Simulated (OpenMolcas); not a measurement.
# Sm²⁺ among point charges: CASSCF levels and susceptibility

How does a field of 8 point charges split the states of Sm²⁺, and what χT follows?

Program: OpenMolcas 26.06. Level of theory: state-averaged CASSCF, spin-orbit coupling by RASSI with atomic mean-field integrals. These are calculated values, not measurements, unless marked.

## (1) The system

```
Species                           : Sm²⁺ (samarium, Z = 62, 60 electrons)
Basis                             : ANO-RCC-VTZP [8s7p5d3f2g1h], 104 functions
Scalar Hamiltonian                : DKH2, point nucleus
Inactive shells                   : 1s 2s 2p 3s 3p 3d 4s 4p 4d 5s 5p
Active space                      : 6 electrons in 7 orbitals (4f)
Some configurations of this space : 4f6
Orbitals                          : optimised for the highest spin of each parity, averaged over all roots
```

Outer shells as boxes (Hund's rule):

4f6
```
4f [↑ ][↑ ][↑ ][↑ ][↑ ][↑ ][  ]
```

The ion sits among 8 point charges of -1 e arranged as a hexagonal bipyramid (D6h), 3.14 Å from the ion, with the axial distance 3.737 Å.

The work runs as a chain of OpenMolcas steps in one folder; each step below is one input file. Labels, J, g values, rates, χT and fits are worked out afterwards by a script from the matrices that RASSI stores. The input lists half of the charges; inversion (Group=XYZ) makes the rest.

## (2) One- and two-electron integrals

a.inp reads:

```
&GATEWAY
Coord
1

Sm 0.0 0.0 0.0
Basis=ANO-RCC-VTZP
Group=XYZ
NoMove
AngMom=0.0 0.0 0.0
AMFI
XField
4 Angstrom 0
3.140000 0.000000 0.000000 -1.000000
1.570000 2.719320 0.000000 -1.000000
1.570000 -2.719320 0.000000 -1.000000
0.000000 0.000000 3.736600 -1.000000
&SEWARD
```

Command:

```sh
$ OMP_NUM_THREADS=1 MOLCAS_MEM=2252 MOLCAS_PROJECT=a pymolcas a.inp > a.log
```

The log of the run:

```text
Basis set label: SM.ANO-RCC...8S7P5D3F2G1H.

      Electronic valence basis set:
      ------------------
      Associated Effective Charge  62.000000 au
      Associated Actual Charge     62.000000 au
      Nuclear Model: Point charge

      Shell  nPrim  nBasis  Cartesian Spherical Contaminant
         s      25       8        X
         p      22       7        X
         d      15       5                 X
         f      11       3                 X
         g       4       2                 X
         h       2       1                 X
                  Relativistic Douglas-Kroll-Hess integrals:
                    - DKH order of Hamiltonian: 2
                    - DKH order of Properties : 0
                  Atomic mean-field integrals
```

## (3) CASSCF: septets of even parity, 7 roots

a.inp reads:

```
&RASSCF
FileOrb=start.orb
Symmetry=1
Spin=7
nActEl=6 0 0
Inactive=15 12
Ras2=0 7
CIRoot=7 7 1
SDav=7
CIMx=300
Iter=120 100
PrWF=0.3
OrbListing=Nothing
MaxOrb=0
>>> COPY $Project.JobIph JOB001
```

start.orb holds the contracted functions of the basis, ordered by shell, or the orbitals of the step before.

The log of the run, cut to the lines that bear on the results:

```text
[...]
      Number of active orbitals                  7
[...]
      Spin quantum number                      3.0
[...]
      Active orbitals                            0   7
[...]
      Number of CSFs                             7
      Number of root(s) required                 7
[...]
      Convergence after 10 iterations
[...]
      Natural orbitals and occupation numbers for root  1
      sym 2:   1.000000   1.000000   1.000000   1.000000   1.000000   1.000000   0.000000
      Natural orbitals and occupation numbers for root  2
      sym 2:  -0.000000   1.000000   1.000000   1.000000   1.000000   1.000000   1.000000
      Natural orbitals and occupation numbers for root  3
      sym 2:   1.000000   1.000000   1.000000   1.000000   1.000000   0.000000   1.000000
::    RASSCF root number  1 Total energy: -10420.47269663
::    RASSCF root number  2 Total energy: -10420.47258705
::    RASSCF root number  3 Total energy: -10420.46987907
::    RASSCF root number  4 Total energy: -10420.46987907
::    RASSCF root number  5 Total energy: -10420.46875710
::    RASSCF root number  6 Total energy: -10420.46875710
::    RASSCF root number  7 Total energy: -10420.46843673
```

## (4) CASSCF: quintets of even parity, 140 roots

a.inp reads:

```
&RASSCF
FileOrb=start.orb
Symmetry=1
Spin=5
nActEl=6 0 0
Inactive=15 12
Ras2=0 7
CIRoot=140 140 1
SDav=140
CIMx=300
Iter=120 100
PrWF=0.3
OrbListing=Nothing
MaxOrb=0
CIOnly
>>> COPY $Project.JobIph JOB002
```

The log of the run, cut to the lines that bear on the results:

```text
[...]
      Number of active orbitals                  7
[...]
      Spin quantum number                      2.0
[...]
      Active orbitals                            0   7
[...]
      Number of CSFs                           140
      Number of root(s) required               140
[...]
      Natural orbitals and occupation numbers for root  1
      sym 2:   0.761865   0.901440   0.904728   0.923607   0.904885   0.827927   0.775548
      Natural orbitals and occupation numbers for root  2
      sym 2:   0.775560   0.827928   0.905296   0.923611   0.904314   0.901436   0.761855
      Natural orbitals and occupation numbers for root  3
      sym 2:   0.790930   0.877626   0.925763   0.764450   0.819496   0.912080   0.909655
::    RASSCF root number  1 Total energy: -10420.37205760
::    RASSCF root number  2 Total energy: -10420.37205760
::    RASSCF root number  3 Total energy: -10420.37153107
[...]
::    RASSCF root number 27 Total energy: -10420.35172069
::    RASSCF root number 28 Total energy: -10420.35172069
::    RASSCF root number 29 Total energy: -10420.35146757
::    RASSCF root number 30 Total energy: -10420.35146757
```

CIOnly: the orbitals of an earlier block are kept, and only the CI is solved.

## (5) Reference wave functions, triplets of even parity, 162 roots

a.inp reads:

```
&RASSCF
FileOrb=start.orb
Symmetry=1
Spin=3
nActEl=6 0 0
Inactive=15 12
Ras2=0 7
CIRoot=162 162 1
SDav=588
CIMx=300
Iter=120 100
PrWF=0.3
OrbListing=Nothing
MaxOrb=0
CIOnly
>>> COPY $Project.JobIph JOB003
```

The log of the run, cut to the lines that bear on the results:

```text
[...]
      Number of active orbitals                  7
[...]
      Spin quantum number                      1.0
[...]
      Active orbitals                            0   7
[...]
      Number of CSFs                           588
      Number of root(s) required               162
[...]
      Natural orbitals and occupation numbers for root  1
      sym 2:   0.853242   0.858414   0.865594   0.864662   0.865594   0.858414   0.834080
      Natural orbitals and occupation numbers for root  2
      sym 2:   0.846583   0.863263   0.862250   0.873042   0.870962   0.861563   0.822336
      Natural orbitals and occupation numbers for root  3
      sym 2:   0.846874   0.863139   0.871119   0.873059   0.861879   0.861670   0.822259
::    RASSCF root number  1 Total energy: -10420.28843770
::    RASSCF root number  2 Total energy: -10420.28838517
::    RASSCF root number  3 Total energy: -10420.28838517
[...]
::    RASSCF root number 27 Total energy: -10420.27946023
::    RASSCF root number 28 Total energy: -10420.27946023
::    RASSCF root number 29 Total energy: -10420.27945328
::    RASSCF root number 30 Total energy: -10420.27945328
```

CIOnly: the orbitals of an earlier block are kept, and only the CI is solved.

## (6) Reference wave functions, singlets of even parity, 162 roots

a.inp reads:

```
&RASSCF
FileOrb=start.orb
Symmetry=1
Spin=1
nActEl=6 0 0
Inactive=15 12
Ras2=0 7
CIRoot=162 162 1
SDav=490
CIMx=300
Iter=120 100
PrWF=0.3
OrbListing=Nothing
MaxOrb=0
CIOnly
>>> COPY $Project.JobIph JOB004
```

Command:

```sh
$ OMP_NUM_THREADS=1 MOLCAS_MEM=2252 MOLCAS_PROJECT=a pymolcas a.inp > a.log
```

The log of the run, cut to the lines that bear on the results:

```text
[...]
      Number of active orbitals                  7
[...]
      Spin quantum number                      0.0
[...]
      Active orbitals                            0   7
[...]
      Number of CSFs                           490
      Number of root(s) required               162
[...]
      Natural orbitals and occupation numbers for root  1
      sym 2:   0.858254   0.860548   0.861526   0.863818   0.861526   0.860548   0.833778
      Natural orbitals and occupation numbers for root  2
      sym 2:   0.713256   1.085484   0.737943   1.104201   0.737942   1.085484   0.535691
      Natural orbitals and occupation numbers for root  3
      sym 2:   0.380479   1.078788   0.988916   1.136091   0.656455   0.989712   0.769560
::    RASSCF root number  1 Total energy: -10420.25069521
::    RASSCF root number  2 Total energy: -10420.24783790
::    RASSCF root number  3 Total energy: -10420.24780808
[...]
::    RASSCF root number 27 Total energy: -10420.24161282
::    RASSCF root number 28 Total energy: -10420.24160742
::    RASSCF root number 29 Total energy: -10420.24160742
::    RASSCF root number 30 Total energy: -10420.24159548
```

CIOnly: the orbitals of an earlier block are kept, and only the CI is solved.

## (7) RASSI: spin-orbit coupling between the states

a.inp reads:

```
&RASSI
NrOfJobIphs=3 7 86 77
1 2 3 4 5 6 7
1 2 3 4 5 6 7 8 9 10 11 12 13 14 15 16 17 18 19 20 21 22 23 24 25 26 27
28 29 30 31 32 33 34 35 36 37 38 39 40 41 42 43 44 45 46 47 48 49 50 51
52 53 54 55 56 57 58 59 60 61 62 63 64 65 66 67 68 69 70 71 72 73 74 75
76 77 78 79 80 81 82 83 84 85 86
1 2 3 4 5 6 7 8 9 10 11 12 13 14 15 16 17 18 19 20 21 22 23 24 25 26 27
28 29 30 31 32 33 34 35 36 37 38 39 40 41 42 43 44 45 46 47 48 49 50 51
52 53 54 55 56 57 58 59 60 61 62 63 64 65 66 67 68 69 70 71 72 73 74 75
76 77
IphNames
JOB001
JOB002
JOB003
EJob
SpinOrbit
DIPRint=1.0
SOCoupling=1000.0
Subsets=2
Property=9
'ANGMOM' 1 'ANGMOM' 2 'ANGMOM' 3 'MLTPL  1' 1 'MLTPL  1' 2 'MLTPL  1' 3
'AMFI' 1 'AMFI' 2 'AMFI' 3
SOProperty=3
'ANGMOM' 1 'ANGMOM' 2 'ANGMOM' 3
```

The log of the run:

```text
SPIN-FREE ENERGIES:
  (Shifted by EMIN (a.u.) =     -10420.4726966306)

 SF State       Relative EMIN(au)   Rel lowest level(eV)    D:o, cm**(-1)      L_eff

     1             0.0000000000        0.0000000000              0.0000         3.0
     2             0.0001095829        0.0029819019             24.0507         3.0
     3             0.0028175601        0.0766697155            618.3830         3.0
     4             0.0028175601        0.0766697155            618.3830         3.0
     5             0.0039395324        0.1072001389            864.6274         3.0
     6             0.0039395324        0.1072001389            864.6274         3.0
     7             0.0042598968        0.1159176977            934.9393         3.0
     8             0.1006390300        2.7385275175          22087.7140         2.0
     9             0.1006390300        2.7385275175          22087.7140         2.0
    10             0.1011655651        2.7528552671          22203.2751         2.0
    11             0.1011655651        2.7528552671          22203.2751         2.0
    12             0.1014999988        2.7619556706          22276.6748         2.0
    13             0.1151859046        3.1343681404          25280.3840         8.0
    14             0.1151859046        3.1343681404          25280.3840         8.0
    15             0.1151999242        3.1347496323          25283.4609         8.0
    16             0.1151999242        3.1347496323          25283.4609         8.0
    17             0.1152520422        3.1361678354          25294.8995         8.0
    18             0.1152938950        3.1373067074          25304.0851         8.0
    19             0.1152994824        3.1374587503          25305.3114         8.0
    20             0.1153106045        3.1377613981          25307.7524         8.0
    21             0.1153743471        3.1394959208          25321.7423         8.0
    22             0.1153743471        3.1394959208          25321.7423         8.0
    23             0.1154375880        3.1412167931          25335.6221         8.0
    24             0.1154375880        3.1412167931          25335.6221         8.0
    25             0.1154649187        3.1419605008          25341.6205         8.0
    26             0.1156253881        3.1463270960          25376.8394         8.0
    27             0.1156253881        3.1463270960          25376.8394         8.0
    28             0.1162806355        3.1641572857          25520.6496         8.0
    29             0.1162806355        3.1641572857          25520.6496         8.0
    30             0.1193409624        3.2474330220          26192.3137         4.0
    31             0.1193409624        3.2474330220          26192.3137         4.0
    32             0.1203605886        3.2751784642          26416.0958         4.0
    33             0.1204205992        3.2768114362          26429.2666         4.0
    34             0.1209759397        3.2919230206          26551.1498         4.0
    35             0.1209759397        3.2919230206          26551.1498         4.0
    36             0.1212290635        3.2988108706          26606.7040         4.0
    37             0.1212290635        3.2988108706          26606.7040         4.0
    38             0.1212970033        3.3006596074          26621.6151         4.0
    39             0.1385416292        3.7699097828          30406.3730         5.0
    40             0.1385416292        3.7699097828          30406.3730         5.0
Eigenvalues of complex Hamiltonian:
   -----------------------------------
  (Shifted by EMIN (a.u.) =     -10420.4726966306)

 SO State       Relative EMIN(au)   Rel lowest level(eV)    D:o, cm**(-1)     J-value

     1            -0.0122310104        0.0000000000              0.0000         0.7
     2            -0.0118881759        0.0093290028             75.2435         1.1
     3            -0.0101176932        0.0575062907            463.8195         1.2
     4            -0.0101176933        0.0575062882            463.8195         1.2
     5            -0.0080067026        0.1149492714            927.1284         1.8
     6            -0.0079232905        0.1172190318            945.4353         1.6
     7            -0.0079232906        0.1172190295            945.4352         1.6
     8            -0.0076911371        0.1235362481            996.3870         1.5
     9            -0.0076911370        0.1235362496            996.3870         1.5
    10            -0.0048727821        0.2002275929           1614.9444         1.7
    11            -0.0048057180        0.2020525004           1629.6633         1.7
    12            -0.0047190020        0.2044121623           1648.6953         3.0
    13            -0.0046759176        0.2055845496           1658.1512         2.8
    14            -0.0046759176        0.2055845483           1658.1512         2.8
    15            -0.0045707909        0.2084451929           1681.2239         2.3
    16            -0.0045707909        0.2084451919           1681.2239         2.3
    17            -0.0016911491        0.2868042391           2313.2322         1.9
    18            -0.0016911491        0.2868042391           2313.2322         1.9
    19            -0.0010041303        0.3054989727           2464.0154         2.8
    20            -0.0009698646        0.3064313883           2471.5358         2.8
    21            -0.0007322463        0.3128973130           2523.6870         3.5
    22            -0.0007322463        0.3128973120           2523.6870         3.5
    23            -0.0006096905        0.3162322269           2550.5849         3.9
    24            -0.0006096904        0.3162322279           2550.5849         3.9
    25            -0.0005720670        0.3172560131           2558.8423         4.0
    26             0.0016573547        0.3779216681           3048.1438         2.0
    27             0.0016573547        0.3779216681           3048.1438         2.0
    28             0.0028546927        0.4105028958           3310.9291         3.2
    29             0.0028546927        0.4105028958           3310.9291         3.2
    30             0.0034442667        0.4265460221           3440.3257         4.0
    31             0.0034610303        0.4270021812           3444.0049         4.0
    32             0.0038042140        0.4363406866           3519.3250         4.6
    33             0.0038042140        0.4363406869           3519.3250         4.6
    34             0.0039961020        0.4415622244           3561.4395         4.9
    35             0.0039961019        0.4415622221           3561.4395         4.9
    36             0.0040575860        0.4432352885           3574.9337         5.0
    37             0.0051852310        0.4739200737           3822.4232         2.0
    38             0.0051852505        0.4739206042           3822.4275         2.0
    39             0.0069241534        0.5212385619           4204.0725         3.5
    40             0.0069241534        0.5212385619           4204.0725         3.5
    41             0.0078581086        0.5466527778           4409.0520         4.6
Weights of the five most important spin-orbit-free states for each spin-orbit state.

 SO State  Total energy (au)           Spin-free states, spin, and weights
 -------------------------------------------------------------------------------------------------------
    1        -0.012231       1 3.0  0.3393    2 3.0  0.3349    3 3.0  0.0914    4 3.0  0.0914    5 3.0  0.0390
    2        -0.011888       1 3.0  0.4005    2 3.0  0.3953    3 3.0  0.0748    4 3.0  0.0748    9 2.0  0.0135
    3        -0.010118       1 3.0  0.2526    2 3.0  0.2482    6 3.0  0.1317    4 3.0  0.1302    3 3.0  0.1300
    4        -0.010118       1 3.0  0.2526    2 3.0  0.2482    5 3.0  0.1317    3 3.0  0.1302    4 3.0  0.1300
    5        -0.008007       7 3.0  0.2416    5 3.0  0.1922    6 3.0  0.1922    1 3.0  0.1214    2 3.0  0.1194
    6        -0.007923       4 3.0  0.1859    3 3.0  0.1854    5 3.0  0.1632    6 3.0  0.1333    7 3.0  0.1318
    7        -0.007923       3 3.0  0.1859    4 3.0  0.1854    6 3.0  0.1632    5 3.0  0.1333    7 3.0  0.1318
    8        -0.007691       3 3.0  0.2852    1 3.0  0.2302    2 3.0  0.2229    5 3.0  0.0859    6 3.0  0.0857
    9        -0.007691       4 3.0  0.2852    1 3.0  0.2302    2 3.0  0.2229    6 3.0  0.0859    5 3.0  0.0857
   10        -0.004873       1 3.0  0.4967    3 3.0  0.1575    4 3.0  0.1575    6 3.0  0.0680    5 3.0  0.0680
   11        -0.004806       2 3.0  0.4858    4 3.0  0.1596    3 3.0  0.1596    6 3.0  0.0704    5 3.0  0.0704
   12        -0.004719       3 3.0  0.2551    4 3.0  0.2551    5 3.0  0.1534    6 3.0  0.1534    1 3.0  0.0840
```

These steps: 92 s of run time, 1 thread, shared host.

Spin-free states:

| state | degeneracy | E (cm-1) | free-ion L (%) |
| --- | --- | --- | --- |
| septet | 1 | 0 | F (100) |
| septet | 1 | 24 | F (100) |
| septet | 2 | 618 | F (100) |
| septet | 2 | 865 | F (100) |
| septet | 1 | 935 | F (100) |
| quintet | 2 | 22088 | D (100) |
| quintet | 2 | 22203 | D (100) |
| quintet | 1 | 22277 | D (100) |
| quintet | 2 | 25280 | L (100) |
| quintet | 2 | 25283 | L (100) |
| quintet | 1 | 25295 | L (100) |
| quintet | 1 | 25304 | L (100) |
| quintet | 1 | 25305 | L (100) |
| quintet | 1 | 25308 | L (100) |
| quintet | 2 | 25322 | L (100) |
| quintet | 2 | 25336 | L (100) |
| quintet | 1 | 25342 | L (100) |
| quintet | 2 | 25377 | L (100) |
| quintet | 2 | 25521 | L (100) |
| quintet | 2 | 26192 | G (100) |
| quintet | 1 | 26416 | G (100) |
| quintet | 1 | 26429 | G (100) |
| quintet | 2 | 26551 | G (100) |
| quintet | 2 | 26607 | G (100) |

With spin-orbit coupling:

| E (cm-1) | Degeneracy | 2S+1 | J | abs mJ (%) | g |
| --- | --- | --- | --- | --- | --- |
| 0.0 | 1 | 7 | 0.70 | 0 (100) |  |
| 75.2 | 1 | 7 | 1.14 | 0 (100) |  |
| 463.8 | 2 | 7 | 1.47 | 1 (100) | 0.00 0.00 0.13 |
| 927.1 | 1 | 7 | 1.80 | 0 (100) |  |
| 945.4 | 2 | 7 | 1.85 | 1 (100) | 0.00 0.00 4.88 |
| 996.4 | 2 | 7 | 2.30 | 2 (100) | 0.00 0.00 3.82 |
| 1615 | 1 | 7 | 3.22 | 3 (100) |  |
| 1630 | 1 | 7 | 3.21 | 3 (100) |  |
| 1649 | 1 | 7 | 2.95 | 0 (100) |  |
| 1658 | 2 | 7 | 2.95 | 1 (100) | 0.00 0.00 3.40 |
| 1681 | 2 | 7 | 2.92 | 2 (100) | 0.00 0.00 6.69 |
| 2313 | 2 | 7 | 4.15 | 4 (100) | 0.00 0.00 10.95 |
| 2464 | 1 | 7 | 3.94 | 3 (100) |  |
| 2472 | 1 | 7 | 3.94 | 3 (100) |  |
| 2524 | 2 | 7 | 3.95 | 2 (100) | 0.00 0.00 6.56 |
| 2551 | 2 | 7 | 3.97 | 1 (100) | 0.00 0.00 3.35 |
| 2559 | 1 | 7 | 3.98 | 0 (100) |  |
| 3048 | 2 | 7 | 5.08 | 5 (100) | 0.00 0.00 14.46 |
| 3311 | 2 | 7 | 4.94 | 4 (100) | 0.00 0.00 12.39 |
| 3440 | 1 | 7 | 4.95 | 3 (100) |  |
| 3444 | 1 | 7 | 4.95 | 3 (100) |  |
| 3519 | 2 | 7 | 4.97 | 2 (100) | 0.00 0.00 6.49 |
| 3561 | 2 | 7 | 4.98 | 1 (100) | 0.00 0.00 3.28 |
| 3575 | 1 | 7 | 4.99 | 0 (100) |  |

The table of states holds 24 of 106 computed; the rest, higher up, is left out. Principal g values are given for doublets only; a zero marks a field direction without first-order Zeeman splitting.

Powder χT (cm³ K/mol): 0.04 at 2 K, 0.09 at 5 K, 0.19 at 10 K, 0.37 at 20 K, 0.78 at 50 K, 1.09 at 100 K, 1.28 at 150 K, 1.42 at 200 K, 1.54 at 250 K, 1.64 at 300 K.

Orbitals of the lowest block (energies include the constant potential of the surroundings):

| shell | space | energy (hartree) | mean occupation | ⟨r²⟩ (bohr²) |
| --- | --- | --- | --- | --- |
| 1s | inactive | -1726.7494 | 2.000 | 0.000671 |
| 2s | inactive | -285.8532 | 2.000 | 0.0110 |
| 2p | inactive | -255.1966 | 6.000 | 0.00886 |
| 3s | inactive | -63.7646 | 2.000 | 0.0737 |
| 3p | inactive | -53.9168 | 6.000 | 0.0737 |
| 3d | inactive | -40.3390 | 10.000 | 0.0625 |
| 4s | inactive | -12.7962 | 2.000 | 0.379 |
| 4p | inactive | -9.4524 | 6.000 | 0.428 |
| 4d | inactive | -4.5940 | 10.000 | 0.527 |
| 4f | RAS2 |  | 6.000 | 1.12 |
| 5s | inactive | -1.1346 | 2.000 | 2.34 |
| 5p | inactive | -0.2422 | 6.000 | 3.16 |

## (8) What came out

| quantity | value |
| --- | --- |
| method | CASSCF |
| spin-free ground state | septet, 1-fold in its orbital part |
| first state of the same spin within the active space | septet at 24.1 cm⁻¹ |
| lowest level | 1-fold |
| next level | 75.2 cm⁻¹ |
| χT at 300 K | 1.64 cm³ K/mol |
| effective moment at 300 K | 3.62 μB |

**Reading.** The spin-free ground state (septet) comes to 100 % from free-ion F terms and keeps the highest spin of the shell. The quintets, triplets, singlets rest on orbitals optimised for another spin in at least one step, which raises them against the optimised states. Not all states of the active space went into the spin-orbit step. High states of lower spin are left out of the spin-orbit mixing, and CASSCF puts spin-flip levels too high. This is an electrostatic model: the charges have no orbitals.

The OpenMolcas run behind this took 92 s of wall time on one thread (processor not recorded).
